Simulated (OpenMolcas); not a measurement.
# Pa⁴⁺ among point charges: CASSCF and CASPT2 levels and susceptibility

Aim: the splitting of the states of Pa⁴⁺ in the field of 6 point charges, its lowest levels with spin-orbit coupling and its magnetic susceptibility.

Program: OpenMolcas 26.06. Level of theory: state-averaged CASSCF and CASPT2, spin-orbit coupling by RASSI with atomic mean-field integrals. These are calculated values, not measurements, unless marked.

## 1. The atom as given

| Property | Result |
| --- | --- |
| Species | Pa⁴⁺ (protactinium, Z = 91, 87 electrons) |
| Basis | ANO-RCC-VDZP [8s7p5d3f1g], 84 functions |
| Scalar Hamiltonian | DKH2, point nucleus |
| Inactive shells | 1s 2s 2p 3s 3p 3d 4s 4p 4d 4f 5s 5p 5d 6s 6p |
| Active space | 1 electron in 7 orbitals (5f) |
| Some configurations of this space | 5f |
| Orbitals | optimised for the highest spin of each parity, averaged over all roots |

The outer shells:

5f
```
5f [↑ ][  ][  ][  ][  ][  ][  ]
```

The ion sits among 6 point charges of -1 e arranged as a tetragonal octahedron (D4h), 2.43 Å from the ion, with the axial distance 2.381 Å.

The work runs as a chain of OpenMolcas steps in one folder; each step below is one input file. Labels, J, g values, rates, χT and fits are worked out afterwards by a script from the matrices that RASSI stores. The input lists half of the charges; inversion (Group=XYZ) makes the rest.

## 2. Basis and integrals

a.inp reads:

```
&GATEWAY
Coord
1

Pa 0.0 0.0 0.0
Basis=ANO-RCC-VDZP
Group=XYZ
NoMove
AngMom=0.0 0.0 0.0
AMFI
XField
3 Angstrom 0
2.430000 0.000000 0.000000 -1.000000
0.000000 2.430000 0.000000 -1.000000
0.000000 0.000000 2.381400 -1.000000
&SEWARD
```

Log:

```text
Basis set label: PA.ANO-RCC...8S7P5D3F1G.

      Electronic valence basis set:
      ------------------
      Associated Effective Charge  91.000000 au
      Associated Actual Charge     91.000000 au
      Nuclear Model: Point charge

      Shell  nPrim  nBasis  Cartesian Spherical Contaminant
         s      27       8        X
         p      24       7        X
         d      18       5                 X
         f      14       3                 X
         g       6       1                 X
                  Relativistic Douglas-Kroll-Hess integrals:
                    - DKH order of Hamiltonian: 2
                    - DKH order of Properties : 0
                  Atomic mean-field integrals
```

## 3. Reference wave functions, doublets of odd parity, 7 roots

a.inp reads:

```
&RASSCF
FileOrb=start.orb
Symmetry=2
Spin=2
nActEl=1 0 0
Inactive=21 22
Ras2=0 7
CIRoot=7 7 1
SDav=7
CIMx=300
Iter=120 100
PrWF=0.3
OrbListing=Nothing
MaxOrb=0
>>> COPY $Project.JobIph JOB001
```

start.orb holds the contracted functions of the basis, ordered by shell, or the orbitals of the step before.

Log:

```text
Wave function specifications:
      -----------------------------

      Number of closed shell electrons          86
      Number of electrons in active shells       1
      Max number of holes in RAS1 space          0
      Max nr of electrons in RAS3 space          0
      Number of inactive orbitals               43
      Number of active orbitals                  7
      Number of secondary orbitals              34
      Spin quantum number                      0.5
      State symmetry                             2
Orbital specifications:
      -----------------------

      Symmetry species                           1   2
                                                ag  au
      Frozen orbitals                            0   0
      Inactive orbitals                         21  22
      Active orbitals                            0   7
      RAS1 orbitals                              0   0
      RAS2 orbitals                              0   7
      RAS3 orbitals                              0   0
      Secondary orbitals                        21  13
      Deleted orbitals                           0   0
      Number of basis functions                 42  42
      Number of CSFs                             7
      Number of root(s) required                 7
      Iter CI   SX   CI       RASSCF       Energy    max ROT     max BLB   max BLB  Level Ln srch  Step   QN
          iter iter root      energy       change     param      element    value   shift minimum  type update
 Nr of preliminary CI iterations:   1
      Total energies have been shifted. Add               -27000.00 au
        1   1    7    0  -180.59781680    0.00E+00  -1.60E-01*  22  32 2  2.09E-01*  0.17   0.00    SX    NO
        2   1    7    0  -180.68504481   -8.72E-02*  2.95E-02   17  30 1  5.91E-02*  0.31   0.00    SX    NO
        3   1    6    0  -180.68912944   -4.08E-03*  5.16E-03   22  32 2  1.21E-02*  0.29   0.00    SX    NO
        4   1    6    0  -180.68937325   -2.44E-04*  1.94E-03   17  30 1  3.01E-03*  0.29   0.00    SX    NO
        5   1    5    0  -180.68939057   -1.73E-05* -2.92E-04   22  32 2  8.98E-04*  0.29   1.01    QN   YES
        6   1    4    0  -180.68939227   -1.70E-06*  1.33E-04   22  26 2  2.69E-04*  0.29   1.26    QN   YES
        7   1    4    0  -180.68939241   -1.42E-07* -4.38E-05   22  26 2  7.65E-05   0.29   1.19    QN   YES
        8   1    4    0  -180.68939242   -1.44E-08*  9.87E-06   22  32 2 -2.91E-05   0.29   1.30    QN   YES
        9   1    3    0  -180.68939243   -1.38E-09   1.12E-06   22  32 2 -3.20E-06   0.29   1.06    QN   YES
      Convergence after  9 iterations
       10   1    3    0  -180.68939243   -2.91E-11   1.12E-06   22  39 2  3.18E-07   0.29   1.06    QN   YES
      Natural orbitals and occupation numbers for root  1
      sym 2:   1.000000   0.000000   0.000000   0.000000   0.000000   0.000000  -0.000000
      Natural orbitals and occupation numbers for root  2
      sym 2:   0.000000   0.000000   0.000000  -0.000000  -0.000000   1.000000  -0.000000
      Natural orbitals and occupation numbers for root  3
      sym 2:  -0.000000   0.000000   1.000000   0.000000   0.000000   0.000000  -0.000000
::    RASSCF root number  1 Total energy: -27180.69470030
::    RASSCF root number  2 Total energy: -27180.69087597
::    RASSCF root number  3 Total energy: -27180.69074330
::    RASSCF root number  4 Total energy: -27180.69074330
::    RASSCF root number  5 Total energy: -27180.68653450
::    RASSCF root number  6 Total energy: -27180.68653450
::    RASSCF root number  7 Total energy: -27180.68561511
```

## 4. RASSI: spin-orbit coupling between the states

a.inp reads:

```
&RASSI
NrOfJobIphs=1 7
1 2 3 4 5 6 7
IphNames
JOB001
EJob
SpinOrbit
DIPRint=1.0
SOCoupling=1000.0
Subsets=2
Property=9
'ANGMOM' 1 'ANGMOM' 2 'ANGMOM' 3 'MLTPL  1' 1 'MLTPL  1' 2 'MLTPL  1' 3
'AMFI' 1 'AMFI' 2 'AMFI' 3
SOProperty=3
'ANGMOM' 1 'ANGMOM' 2 'ANGMOM' 3
```

Log:

```text
SPIN-FREE ENERGIES:
  (Shifted by EMIN (a.u.) =     -27180.6947003041)

 SF State       Relative EMIN(au)   Rel lowest level(eV)    D:o, cm**(-1)      L_eff

     1             0.0000000000        0.0000000000              0.0000         3.0
     2             0.0038243331        0.1040654050            839.3441         3.0
     3             0.0039570049        0.1076755899            868.4622         3.0
     4             0.0039570049        0.1076755899            868.4622         3.0
     5             0.0081658041        0.2222028495           1792.1868         3.0
     6             0.0081658041        0.2222028495           1792.1868         3.0
     7             0.0090851940        0.2472207221           1993.9696         3.0
     Dipole printing threshold changed to   1.00000000E+00
Eigenvalues of complex Hamiltonian:
   -----------------------------------
  (Shifted by EMIN (a.u.) =     -27180.6947003041)

 SO State       Relative EMIN(au)   Rel lowest level(eV)    D:o, cm**(-1)     J-value

     1            -0.0143891454        0.0000000000              0.0000         1.9
     2            -0.0143891454        0.0000000000              0.0000         1.9
     3            -0.0104618287        0.1068677328            861.9464         1.4
     4            -0.0104618287        0.1068677328            861.9464         1.4
     5            -0.0095738215        0.1310316396           1056.8414         2.5
     6            -0.0095738215        0.1310316396           1056.8414         2.5
     7             0.0141725963        0.7772045865           6268.5777         2.7
     8             0.0141725963        0.7772045865           6268.5777         2.7
     9             0.0180282911        0.8821233863           7114.8049         2.1
    10             0.0180282911        0.8821233863           7114.8049         2.1
    11             0.0183005888        0.8895329851           7174.5674         3.1
    12             0.0183005888        0.8895329851           7174.5674         3.1
    13             0.0210784647        0.9651228376           7784.2407         3.1
    14             0.0210784647        0.9651228376           7784.2407         3.1
Weights of the five most important spin-orbit-free states for each spin-orbit state.

 SO State  Total energy (au)           Spin-free states, spin, and weights
 -------------------------------------------------------------------------------------------------------
    1        -0.014389       1 0.5  0.4955    4 0.5  0.1744    3 0.5  0.1744    2 0.5  0.1547    6 0.5  0.0004
    2        -0.014389       1 0.5  0.4955    4 0.5  0.1744    3 0.5  0.1744    2 0.5  0.1547    6 0.5  0.0004
    3        -0.010462       2 0.5  0.2995    5 0.5  0.2547    6 0.5  0.2547    3 0.5  0.0950    4 0.5  0.0950
    4        -0.010462       2 0.5  0.2995    5 0.5  0.2547    6 0.5  0.2547    3 0.5  0.0950    4 0.5  0.0950
    5        -0.009574       7 0.5  0.3739    4 0.5  0.1867    3 0.5  0.1867    6 0.5  0.1263    5 0.5  0.1263
    6        -0.009574       7 0.5  0.3739    4 0.5  0.1867    3 0.5  0.1867    6 0.5  0.1263    5 0.5  0.1263
    7         0.014173       1 0.5  0.5025    2 0.5  0.1944    3 0.5  0.1512    4 0.5  0.1512    6 0.5  0.0004
    8         0.014173       1 0.5  0.5025    2 0.5  0.1944    3 0.5  0.1512    4 0.5  0.1512    6 0.5  0.0004
    9         0.018028       4 0.5  0.3111    3 0.5  0.3111    7 0.5  0.1740    6 0.5  0.1019    5 0.5  0.1019
   10         0.018028       4 0.5  0.3111    3 0.5  0.3111    7 0.5  0.1740    6 0.5  0.1019    5 0.5  0.1019
   11         0.018301       2 0.5  0.3513    5 0.5  0.2445    6 0.5  0.2445    3 0.5  0.0794    4 0.5  0.0794
   12         0.018301       2 0.5  0.3513    5 0.5  0.2445    6 0.5  0.2445    3 0.5  0.0794    4 0.5  0.0794
```

These steps: 1.6 s of run time, 1 thread, shared host.

Spin-free states, with their symmetry labels:

```csv
state,degeneracy,E (cm-1),free-ion L (%)
2B1,1,0,F (100)
2B2,1,839,F (100)
2E,2,868,F (100)
2E,2,1792,F (100)
2A2,1,1994,F (100)
```

With spin-orbit coupling:

| E (cm-1) | Degeneracy | Label | 2S+1 | J | abs mJ (%) | g |
| --- | --- | --- | --- | --- | --- | --- |
| 0.0 | 2 | E3/2 | 2 | 2.51 | 3/2 (80) | 1.11 1.41 1.41 |
| 861.9 | 2 | E3/2 | 2 | 2.51 | 5/2 (80) | 1.45 1.45 3.01 |
| 1057 | 2 | E1/2 | 2 | 2.51 | 1/2 (100) | 0.72 2.59 2.59 |
| 6269 | 2 | E3/2 | 2 | 3.50 | 5/2 (79) | 3.09 3.09 3.72 |
| 7115 | 2 | E1/2 | 2 | 3.49 | 7/2 (76) | 1.09 1.09 5.73 |
| 7175 | 2 | E3/2 | 2 | 3.49 | 3/2 (79) | 1.61 3.13 3.13 |
| 7784 | 2 | E1/2 | 2 | 3.50 | 1/2 (76) | 0.99 3.50 3.50 |

Principal g values are given for doublets only; a zero marks a field direction without first-order Zeeman splitting.

Powder χT (cm³ K/mol): 0.16 at 2 K, 0.17 at 5 K, 0.17 at 10 K, 0.18 at 20 K, 0.21 at 50 K, 0.25 at 100 K, 0.30 at 150 K, 0.35 at 200 K, 0.39 at 250 K, 0.44 at 300 K.

Stevens parameters of the J = 5/2 multiplet, 1057 cm⁻¹ wide (cm⁻¹): B20 = -1.118e+01, B40 = 2.732e+00, B44 = 1.279e+01.

## 5. CASPT2: IPEA 0.25, imaginary shift 0.1 (closed shells correlated: 6s 6p)

a.inp reads:

```
>>> COPY JOB001 $Project.JobIph
&CASPT2
Multistate=7 1 2 3 4 5 6 7
NoMult
Frozen=20 19
IPEA=0.25
Imaginary=0.1
MaxIter=60
WThr=0.0 0.3 0.05
PrWF=0.5
NoMix
```

Log:

```text
Orbital specifications:
      -----------------------

      Symmetry species                           1   2
                                                ag  au
      Frozen orbitals                           20  19
      Inactive orbitals                          1   3
      Active orbitals                            0   7
      Secondary orbitals                        21  13
      Deleted orbitals                           0   0
      Number of basis functions                 42  42
Type of calculation                        SS-CASPT2
      Fock operator                              state-specific
      IPEA shift                                 0.25
      Real shift                                 0.00
      Imaginary shift                            0.10
      The input orbitals will be transformed to quasi-canonical
Reference energy:      -27180.6947003041
      E2 (Non-variational):      -0.1521539085
      Shift correction:          -0.0001532331
      E2 (Variational):          -0.1523071416
      Total energy:          -27180.8470074457
      Residual norm:              0.0000000804
      Reference weight:           0.95552
      Contributions to the CASPT2 correlation energy
      Active & Virtual Only:         -0.0000000000
      One Inactive Excited:          -0.0322508022
      Two Inactive Excited:          -0.1199031063
Reference energy:      -27180.6908759710
      E2 (Non-variational):      -0.1519952861
      Shift correction:          -0.0001530750
      E2 (Variational):          -0.1521483611
      Total energy:          -27180.8430243321
      Residual norm:              0.0000000912
      Reference weight:           0.95557
      Contributions to the CASPT2 correlation energy
      Active & Virtual Only:         -0.0000000000
      One Inactive Excited:          -0.0320300676
      Two Inactive Excited:          -0.1199652185
::    CASPT2 Root  1     Total energy: -27180.84700745
::    CASPT2 Root  2     Total energy: -27180.84302433
::    CASPT2 Root  3     Total energy: -27180.84391013
::    CASPT2 Root  4     Total energy: -27180.84391017
::    CASPT2 Root  5     Total energy: -27180.83948614
::    CASPT2 Root  6     Total energy: -27180.83948613
::    CASPT2 Root  7     Total energy: -27180.83748931
```

This run: 1.2 s of run time, 1 thread, shared host.

SS-CASPT2: lowest energy less the reference's lowest, -0.1523 hartree; reference weights 0.955 to 0.956.

States without spin-orbit coupling:

| state | degeneracy | E (cm-1) | free-ion L (%) |
| --- | --- | --- | --- |
| 2B1 | 1 | 0 | F (100) |
| 2E | 2 | 680 | F (100) |
| 2B2 | 1 | 874 | F (100) |
| 2E | 2 | 1651 | F (100) |
| 2A2 | 1 | 2089 | F (100) |

With spin-orbit coupling:

| E (cm-1) | Degeneracy | Label | 2S+1 | J | abs mJ (%) | g |
| --- | --- | --- | --- | --- | --- | --- |
| 0 | 2 | E3/2 | 2 | 2.50 | 3/2 (75) | 0.78 1.56 1.56 |
| 830 | 2 | E3/2 | 2 | 2.50 | 5/2 (75) | 1.60 1.60 2.63 |
| 1050 | 2 | E1/2 | 2 | 2.51 | 1/2 (100) | 0.68 2.59 2.59 |
| 6280 | 2 | E3/2 | 2 | 3.50 | 5/2 (74) | 3.27 3.36 3.36 |
| 7050 | 2 | E1/2 | 2 | 3.49 | 7/2 (83) | 0.78 0.78 6.34 |
| 7160 | 2 | E3/2 | 2 | 3.50 | 3/2 (74) | 1.13 3.41 3.41 |
| 7820 | 2 | E1/2 | 2 | 3.50 | 1/2 (83) | 0.34 3.82 3.82 |

Powder χT (cm³ K/mol): 0.17 at 2 K, 0.18 at 5 K, 0.18 at 10 K, 0.19 at 20 K, 0.22 at 50 K, 0.26 at 100 K, 0.31 at 150 K, 0.36 at 200 K, 0.40 at 250 K, 0.45 at 300 K.

## 6. The methods side by side

A. CASSCF
B. SS-CASPT2, IPEA 0.25, imaginary shift 0.1 (closed shells correlated: 6s 6p)

```csv
method,ground state,first state of that spin (cm-1),first gap with spin-orbit (cm-1),χT at 300 K
A,2B1,2B2 839.3,861.9,0.44
B,2B1,2E 679.8,831.9,0.45
```

## 7. Outcome

```
                                            quantity                                                                        value
                                              method  SS-CASPT2, IPEA 0.25, imaginary shift 0.1 (closed shells correlated: 6s 6p)
                              spin-free ground state                                              2B1, 1-fold in its orbital part
first state of the same spin within the active space                                                               2E at 680 cm⁻¹
                                        lowest level                                            2-fold E3/2, g = 0.78, 1.56, 1.56
                                          next level                                                                   831.9 cm⁻¹
                                         χT at 300 K                                                               0.45 cm³ K/mol
                           effective moment at 300 K                                                                      1.89 μB
```

Cost by method:

```csv
method,time of its own steps,time with the reference
A. CASSCF,1.6 s,1.6 s
"B. SS-CASPT2, IPEA 0.25, imaginary shift 0.1, +6s 6p",1.2 s,2.8 s
```

Times are of one thread on a shared host.

**Reading.** The spin-free ground state (2B1) comes to 100 % from free-ion F terms and keeps the highest spin of the shell. This is an electrostatic model: the charges have no orbitals.

Of two timed runs behind this, the shorter took 1.2 s of wall time and the longer 1.6 s, on one thread (processor not recorded).
